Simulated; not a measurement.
**ZnS (Wurtzite): field gradients as cell or settings change**

More tests of how the quadrupolar parameters of ZnS (Wurtzite) respond to changes of cell, atoms or settings. The cell is a structure deposited in the COD. Its positions were relaxed in an earlier run. Planned: z stretched by -3 %, ions relaxed; z stretched by -2 %, ions relaxed; z stretched by -1 %, ions relaxed; z stretched by +1 %, ions relaxed.

Computed with an electronic-structure code (DFT, PBE, plane-wave PAW, default files, scalar-relativistic, frozen cores, unless a step's input says otherwise).

**1. Starting point**

Symmetry: P6_3mc, No. 186, hexagonal system. Conventional cell: a = 3.823 Å, b = 3.823 Å, c = 6.261 Å, α = 90.00°, β = 90.00°, γ = 120.00°. Zn (site symmetry 3m) has 4 S at 2.34 to 2.35 Å as nearest neighbours. S (site symmetry 3m) is surrounded by 4 Zn at 2.34 to 2.35 Å.

As a file:

```cif
data_structure
_symmetry_space_group_name_H-M 'P 1'
_symmetry_Int_Tables_number 1
_cell_length_a 3.8227
_cell_length_b 3.8227
_cell_length_c 6.2607
_cell_angle_alpha 90.000
_cell_angle_beta 90.000
_cell_angle_gamma 120.000
_cell_volume 79.23
loop_
_atom_site_label
_atom_site_type_symbol
_atom_site_fract_x
_atom_site_fract_y
_atom_site_fract_z
_atom_site_occupancy
Zn1 Zn 0.33333 0.66667 0.00000 1
Zn2 Zn 0.66667 0.33333 0.50000 1
S1 S 0.33333 0.66667 0.37480 1
S2 S 0.66667 0.33333 0.87480 1
```

The earlier run gave: gap on the mesh 2.17 eV, largest force 0.006 eV/Å, pressure 1.4 GPa.

Like atoms gathered into sites:

| site | atoms | first shell | V_zz (10²¹ V/m²) | η | C_Q (MHz) |
| --- | --- | --- | --- | --- | --- |
| Zn | 1, 2 | 4 S at 2.34–2.35 Å | 0.055 | 0.00 | 0.162 (⁶⁷Zn) |
| S | 3, 4 | 4 Zn at 2.34–2.35 Å | 0.22 | 0.00 | -0.368 (³³S) |

Conventions: |V_zz| ≥ |V_yy| ≥ |V_xx|, η = (V_xx − V_yy)/V_zz, C_Q = eQV_zz/h. Quadrupole moments are those of Pyykkö's year-2017 table.

**2. Z stretched by -3 %, ions relaxed**

Input file input.yaml:

```yaml
crystal:
  lattice:
    - [3.8227, 0.0, 0.0]
    - [-1.91135, 3.310555311, 0.0]
    - [0.0, 0.0, 6.072879]
  atoms:
    - { symbol: Zn, position: [0.3333333333, 0.6666666667, 0.0] }
    - { symbol: Zn, position: [0.6666666667, 0.3333333333, 0.5] }
    - { symbol: S, position: [0.3333333333, 0.6666666667, 0.3748] }
    - { symbol: S, position: [0.6666666667, 0.3333333333, 0.8748] }
kpoints:
  mp_grid: { grid: [13, 13, 7] }
scf:
  occupations: { method: fermi_dirac, width: 0.02 }
hamiltonian:
  xc: pbe
  pseudopotentials: { kind: paw, frozen_core: stored }
output:
  forces: true
  stress: true
  populations: true
  efg: { quadrupole_moments_barn: { Zn: 0.122, S: -0.0694 } }
relax:
  f_tol: 0.02
  max_steps: 60
```

On the command line:

```sh
$ dft run input.yaml --threads 1 --pin off --max-ram 3072MiB --backend cpu --events-out ev --progress --plain --runs-dir out
```

What it wrote:

```text
Warning: output.stress: scf.convergence.dr2_threshold = 1e-7 eV (the SCF's general default) is looser than the 4e-10 eV advised for a printed stress (1e-10 eV for each atom of the cell: 4). What an SCF threshold leaves in a stress goes as its square root, and in the free energy as the threshold itself, and one threshold admits the most on a small cell: of the crystals measured, under no hybrid functional and no lock of the moments, on runs that ended without the residual-converged pass, on stresses that held no estimate of that error, the worst erred by over 100 MPa in a component at 1e-7 eV an atom and by under 5 at 1e-10. Every solve of this run answers to scf.convergence.dr2_threshold, and the tensor of one is reported: a single SCF on the reported geometry and on this run's grids (its basis.xc_grid and basis.ecutrho_ratio typed), with scf.convergence.dr2_threshold at 4e-10 eV or tighter, prints it and tightens no other solve. Else set scf.convergence.dr2_threshold to 4e-10 eV or tighter. The threshold is an SCF's pass mark: one that does not reach it within its budget of iterations ends unconverged, or closes short of it on a stop that the run arms, and scf.convergence.dr2_threshold's page says what that costs each kind of run
Warning: RAYON_NUM_THREADS=1 ignored (pool sized by the plan → 1); use --threads N
Engine: dft, x86_64-unknown-linux-gnu
Pseudopotentials: kind: paw
Pseudopotential: Zn, paw, valence charge 12, recommended cutoff 420 eV (normal), Zn.paw
Pseudopotential: S, paw, valence charge 6, recommended cutoff 420 eV (normal), S.paw
Functional definition: PBE
  parameter kappa = 0.804
  parameter beta = 0.06672455060314922
  exchange = pbe_x(kappa = kappa, mu = beta*pi^2/3)
  correlation = pbe_c(beta = beta)
Crystal: 4 atoms, lattice volume = 76.854 Å³
Basis set: ecut = 420 eV, 1473 PW (Γ), exchange–correlation on 54×54×90 points (8 copies of the dense FFT grid, shifted against one another)
Bands: 22, of which v1, the nominal top of the filled ones, is band 18 counted from 1 (17 counted from 0)
Symmetry: 12 space group operations
Space group: P63mc (ITA 186), of the structure as read, at distance tolerance 4.3e-5 Å
k-points: 84 of 1183 (time reversal used)
Non-local potential: Zn, projectors of the file, l = 0: 2, l = 1: 2, l = 2: 3, l = 3: 1
Non-local potential: S, projectors of the file, l = 0: 2, l = 1: 2, l = 2: 2
PAW form: soft (Blöchl's): semilocal exchange-correlation on the pseudo side does not see the compensation charge
PAW one-centre angular grid: Zn, 590 points (default); XC on 64 Gauss nodes
PAW one-centre angular grid: S, 110 points (default); XC on 64 Gauss nodes
Initial density: superposition of atomic densities (neutral atoms: chi_scale 0, normalization atom), corrected by the library's trained network
Initial wavefunctions: pseudopotential atomic-orbital guess
Functional: x = pbe(κ = 0.804, μ = 0.2195149727645171), c = pbe(β = 0.06672455060314922)
SCF iter   1: F=—  HF=-8445.387377 eV  |F-HF|=—  |Δ(HF+E_count)|=         —  Δρ=4.98e-4  dr2=1.69e-4  ethr=1.77e-3  ⟨swp⟩=6.3  Hψ=9242  notcnv=0
preconditioner: auto → Resta (q_TF=auto, 2.404 Å⁻¹)  ε∞=6.6  [insulator: Δε(μ)=2.334 eV  Ē_g=10.757 eV  σ=0.020 eV  W_gap=1.00  n_scr=22 (ndim 8)  ℏωp=25.4 eV  f_vac=0.038  D(μ)=0.00/eV (n_scr^D=0)  ε∞_Penn≈6.6]
SCF iter   2: F=—  HF=-8445.387538 eV  |F-HF|=—  |Δ(HF+E_count)|=   1.61e-4  Δρ=4.35e-4  dr2=1.10e-4  ethr=4.69e-7  ⟨swp⟩=2.6  Hψ=4374  notcnv=0
SCF iter   3: F=—  HF=-8445.387624 eV  |F-HF|=—  |Δ(HF+E_count)|=   8.56e-5  Δρ=1.36e-4  dr2=1.20e-5  ethr=3.05e-7  ⟨swp⟩=2.0  Hψ=3199  notcnv=0
iter 4 did not close the SCF: its close was put off for the readings that it lacked (scf_convergence_deferred on its scf_iter line)
SCF iter   4: F=-8445.387628 eV  HF=-8445.387630 eV  |F-HF|=2.67e-6  |Δ(HF+E_count)|=   6.35e-6  Δρ=7.33e-5  dr2=4.65e-6  ethr=3.33e-8  ⟨swp⟩=2.0  Hψ=3360  notcnv=0
iter 5 did not close the SCF: its close was put off for the readings that it lacked (scf_convergence_deferred on its scf_iter line)
SCF iter   5: F=-8445.387630 eV  HF=-8445.387630 eV  |F-HF|=1.41e-7  |Δ(HF+E_count)|=   5.23e-7  Δρ=2.82e-5  dr2=5.40e-7  ethr=1.29e-8  ⟨swp⟩=2.0  Hψ=2985  notcnv=0
SCF iter   6: F=-8445.387630 eV  HF=-8445.387630 eV  |F-HF|=5.77e-9  |Δ(HF+E_count)|=   2.52e-7  Δρ=1.06e-5  dr2=7.00e-8  ethr=1.50e-9  ⟨swp⟩=1.2  Hψ=5743  notcnv=0
SCF 1 converged in 6 iterations: F = -8445.387630 eV  dr2 = 7.00e-8
relax step   1: F+E_penalty+E_count = -8445.38762996 eV  Δ(F+E_penalty+E_count) = +0.000e0 eV  max|allowed force component| = 2.496e-1 eV/Å  Δτ_max = 0.0000 Å  (6 SCF iters, dr2 threshold 1.00e-5 eV, accepted)
Initial density: handed on by an earlier stage of this run
Initial wavefunctions: those handed on with the density
iter 1 solved again at ethr=4.20e-7 eV; its pass at ethr=3.10e-3 eV (dr2=1.51e-4 eV) is discarded
SCF iter   1: F=—  HF=-8445.392640 eV  |F-HF|=—  |Δ(HF+E_count)|=         —  Δρ=6.02e-4  dr2=1.60e-4  ethr=4.20e-7  ⟨swp⟩=2.8  Hψ=7562  notcnv=0
preconditioner: auto → Resta (q_TF=auto, 2.404 Å⁻¹)  ε∞=6.6  [insulator: Δε(μ)=2.329 eV  Ē_g=10.756 eV  σ=0.020 eV  W_gap=1.00  n_scr=22 (ndim 8)  ℏωp=25.4 eV  f_vac=0.039  D(μ)=0.00/eV (n_scr^D=0)  ε∞_Penn≈6.6]
SCF iter   2: F=—  HF=-8445.392535 eV  |F-HF|=—  |Δ(HF+E_count)|=   1.06e-4  Δρ=3.03e-4  dr2=4.19e-5  ethr=4.20e-7  ⟨swp⟩=2.0  Hψ=3150  notcnv=0
SCF iter   3: F=-8445.392526 eV  HF=-8445.392528 eV  |F-HF|=2.05e-6  |Δ(HF+E_count)|=   6.75e-6  Δρ=6.46e-5  dr2=2.21e-6  ethr=1.08e-8  ⟨swp⟩=3.0  Hψ=8309  notcnv=0
SCF 2 converged in 3 iterations: F = -8445.392526 eV  dr2 = 2.21e-6
relax step   2: F+E_penalty+E_count = -8445.39252575 eV  Δ(F+E_penalty+E_count) = -4.896e-3 eV  max|allowed force component| = 1.625e-1 eV/Å  Δτ_max = 0.0059 Å  (3 SCF iters, dr2 threshold 3.89e-6 eV, accepted)
SCF iter   1: F=—  HF=-8445.396592 eV  |F-HF|=—  |Δ(HF+E_count)|=         —  Δρ=1.13e-3  dr2=5.62e-4  ethr=1.58e-5  ⟨swp⟩=3.6  Hψ=5438  notcnv=0
preconditioner: auto → Resta (q_TF=auto, 2.404 Å⁻¹)  ε∞=6.6  [insulator: Δε(μ)=2.311 eV  Ē_g=10.755 eV  σ=0.020 eV  W_gap=1.00  n_scr=22 (ndim 8)  ℏωp=25.4 eV  f_vac=0.039  D(μ)=0.00/eV (n_scr^D=0)  ε∞_Penn≈6.6]
SCF iter   2: F=—  HF=-8445.396400 eV  |F-HF|=—  |Δ(HF+E_count)|=   1.92e-4  Δρ=5.85e-4  dr2=1.57e-4  ethr=1.56e-6  ⟨swp⟩=2.0  Hψ=3748  notcnv=0
SCF iter   3: F=—  HF=-8445.396387 eV  |F-HF|=—  |Δ(HF+E_count)|=   1.30e-5  Δρ=1.83e-4  dr2=1.59e-5  ethr=4.36e-7  ⟨swp⟩=2.0  Hψ=3130  notcnv=0
SCF iter   4: F=—  HF=-8445.396381 eV  |F-HF|=—  |Δ(HF+E_count)|=   6.14e-6  Δρ=7.36e-5  dr2=3.50e-6  ethr=4.42e-8  ⟨swp⟩=2.0  Hψ=3192  notcnv=0
SCF iter   5: F=-8445.396381 eV  HF=-8445.396381 eV  |F-HF|=9.85e-8  |Δ(HF+E_count)|=   2.07e-7  Δρ=2.04e-5  dr2=3.52e-7  ethr=4.58e-9  ⟨swp⟩=4.0  Hψ=6603  notcnv=0
SCF 3 converged in 5 iterations: F = -8445.396381 eV  dr2 = 3.52e-7
relax step   3: F+E_penalty+E_count = -8445.39638149 eV  Δ(F+E_penalty+E_count) = -3.856e-3 eV  max|allowed force component| = 1.180e-2 eV/Å  Δτ_max = 0.0112 Å  (5 SCF iters, dr2 threshold 1.65e-6 eV, accepted)
iter 1 solved again at ethr=9.85e-10 eV; its pass at ethr=3.10e-3 eV (dr2=3.55e-7 eV) is discarded
SCF iter   1: F=—  HF=-8445.396446 eV  |F-HF|=—  |Δ(HF+E_count)|=         —  Δρ=2.05e-5  dr2=3.55e-7  ethr=9.85e-10  ⟨swp⟩=1.0  Hψ=5717  notcnv=0
preconditioner: auto → Resta (q_TF=auto, 2.404 Å⁻¹)  ε∞=6.6  [insulator: Δε(μ)=2.311 eV  Ē_g=10.753 eV  σ=0.020 eV  W_gap=1.00  n_scr=22 (ndim 8)  ℏωp=25.4 eV  f_vac=0.039  D(μ)=0.00/eV (n_scr^D=0)  ε∞_Penn≈6.6]
SCF iter   2: F=—  HF=-8445.396381 eV  |F-HF|=—  |Δ(HF+E_count)|=   6.46e-5  Δρ=1.29e-5  dr2=1.60e-7  ethr=9.85e-10  ⟨swp⟩=2.0  Hψ=2688  notcnv=0
SCF iter   3: F=-8445.396382 eV  HF=-8445.396382 eV  |F-HF|=2.50e-8  |Δ(HF+E_count)|=   7.51e-8  Δρ=8.40e-6  dr2=6.20e-8  ethr=2.78e-10  ⟨swp⟩=4.0  Hψ=6568  notcnv=0
SCF 4 converged in 3 iterations: F = -8445.396382 eV  dr2 = 6.20e-8
relax step   4: F+E_penalty+E_count = -8445.39638157 eV  Δ(F+E_penalty+E_count) = -8.240e-8 eV  max|allowed force component| = 1.187e-2 eV/Å  Δτ_max = 0.0000 Å  (3 SCF iters, accepted)
NSCF: frozen V_eff on 84 k-points
the band table was solved once a step of the walk had ended and its energy, with any forces and stress, was formed, with the checks that follow a solve (9364 applications of the Hamiltonian). They found nothing against the state; the energy, forces and stress were not computed again (output.eigenvalues in the input reference)
SCF converged after 3 iterations
Free energy (F): -8445.396382 eV
Harris-Foulkes:  -8445.396382 eV  (|F-HF|=2.50e-8)
Internal energy: -8445.396382 eV  (E = F + TS)
E sigma→0 (E₀):  -8445.396382 eV
Fermi energy:    7.323971 eV
--- Per-component energies (eV) ---
  E_band       = 19.542093
  E_kinetic    = 478.274305
  E_local      = -4055.098165  (includes V_loc(G=0)·N_el)
  E_nonlocal   = 1285.168107
  E_hartree    = 1697.575521
  E_xc         = -469.660616
  E_vxc        = -280.259209  (∫ρ·V_xc dr)
  E_paw        = -4856.546323  (= ΣΔE_a)
  E_vpaw       = -803.699939  (= ΣTr[D̂ρ^β])
  E_aug_tail   = -0.000715  (compensation charges beyond the density's cutoff)
  E_ewald      = -2525.108495
  E_smearing   = -0.000000  (= −TS)
  E_closure    = -0.000000  (closes the sum)
  Σ components = -8445.396382   (vs F -8445.396382, Δ=0.00e0)
--- Forces (eV/Å), atoms counted from 1 ---
  atom   1  Zn    -0.00000000    -0.00000000    -0.01185099
  atom   2  Zn    -0.00000000     0.00000000    -0.01185099
  atom   3  S     -0.00000000    -0.00000000     0.01188815
  atom   4  S      0.00000000     0.00000000     0.01188815
  max |Σ_I F_I| component: 7.43e-5 eV/Å
--- Stress (GPa, compression-positive) ---
        2.775423      -0.000000       0.000000
       -0.000000       2.775423      -0.000000
        0.000000      -0.000000       6.037883
  P = ⅓ Tr σ = 3.8629 GPa (38.629 kbar)
--- PAW observables at the nuclei: V_zz in 10²¹ V/m², potentials from the cell's mean, atoms counted from 1 ---
  atom   1  Zn V_zz =    -0.196659   η = 0.0000   by run symmetry: allowed   C_q = -0.5801 MHz
            electrostatic potential = -3941.917947 V   contact ρ = none
  atom   2  Zn V_zz =    -0.196659   η = 0.0000   by run symmetry: allowed   C_q = -0.5801 MHz
            electrostatic potential = -3941.917947 V   contact ρ = none
  atom   3  S  V_zz =    -0.759918   η = 0.0000   by run symmetry: allowed   C_q = +1.2752 MHz
            electrostatic potential = -1633.411100 V   contact ρ = none
  atom   4  S  V_zz =    -0.759918   η = 0.0000   by run symmetry: allowed   C_q = +1.2752 MHz
            electrostatic potential = -1633.411100 V   contact ρ = none
--- Band table (eV; the first three rows and the last of 84) ---
  k-point 0: bands = ["-7.2039", "-6.1575", "-0.2820", "-0.2820", "-0.2717", "-0.1988", "-0.1988", "0.1877", "0.1877", "0.2799", "0.2799", "0.4743", "0.7300", "5.1134", "5.1134", "6.1028", "6.1028", "6.1648", "8.4759", "8.9922", "12.2717", "12.2717"]
  k-point 1: bands = ["-7.1600", "-6.2196", "-0.2798", "-0.2798", "-0.2775", "-0.2050", "-0.2050", "0.1558", "0.1938", "0.1938", "0.2769", "0.2769", "1.2275", "5.1584", "5.1584", "5.7260", "6.0492", "6.0492", "8.8591", "9.0550", "12.2958", "12.2958"]
  k-point 2: bands = ["-7.0335", "-6.3863", "-0.2881", "-0.2726", "-0.2726", "-0.2210", "-0.2210", "-0.1020", "0.2100", "0.2100", "0.2677", "0.2677", "1.9935", "4.8425", "5.2864", "5.2864", "5.9018", "5.9018", "9.2362", "9.4656", "12.3893", "12.3893"]
  k-point 83: bands = ["-5.9950", "-5.9692", "-0.1742", "-0.1706", "-0.1225", "-0.0546", "0.0701", "0.0755", "0.1998", "0.2014", "0.5325", "0.5708", "1.2807", "1.3607", "2.8475", "3.2465", "4.7585", "4.8857", "10.8286", "10.9385", "12.2383", "12.9222"]
--- Relaxed structure (4 steps of the walk, 4 accepted, 0 SCFs on fresh bases) ---
  F+E_penalty+E_count = -8445.39638157 eV   max|allowed force component| = 1.187e-2 eV/Å
  atoms:
    - { symbol: Zn, position: [0.3333333333333333, 0.6666666666666666, -0.0028251756361803134] }
    - { symbol: Zn, position: [0.6666666666666666, 0.3333333333333333, 0.4971748243638197] }
    - { symbol: S, position: [0.3333333333333333, 0.6666666666666666, 0.37762517563618037] }
    - { symbol: S, position: [0.6666666666666666, 0.3333333333333333, 0.8776251756361803] }
--- Löwdin populations: 4 sites ---
  site symbol       q [e]
     0     Zn     10.7114
     1     Zn     10.7114
     2      S      7.0905
     3      S      7.0905
  spilling = 0.011004 (of n_electrons = 36.000000)
```

Wall time 1.8 min (1 thread of Intel Xeon at 2.50GHz (Skylake/Cascade Lake), shared host); peak memory 0.46 GiB.

Step by step:

| step | energy change (eV) | largest force component (eV/Å) |
| --- | --- | --- |
| 1 | 0.0000 | 0.250 |
| 2 | -0.0049 | 0.163 |
| 3 | -0.0088 | 0.012 |
| 4 | -0.0088 | 0.012 |

Largest displacement: 0.017 Å (atom 3 and its like, S); mean 0.017 Å.

The run ends with gap on the mesh 2.31 eV, largest force 0.012 eV/Å, pressure 3.9 GPa.

Site by site (atoms counted from 1):

```tsv
site	atoms	first shell	V_zz (10²¹ V/m²)	η	C_Q (MHz)
Zn	1, 2	4 S at 2.31–2.32 Å	-0.20	0.00	-0.580 (⁶⁷Zn)
S	3, 4	4 Zn at 2.31–2.32 Å	-0.76	0.00	1.28 (³³S)
```

Direction of the V_zz axis (Cartesian unit vector):

| site | atom | x | y | z |
| --- | --- | --- | --- | --- |
| Zn | 1 | 0.00 | 0.00 | 1.00 |
| S | 3 | 0.00 | 0.00 | 1.00 |

[end of part 1 of 4]
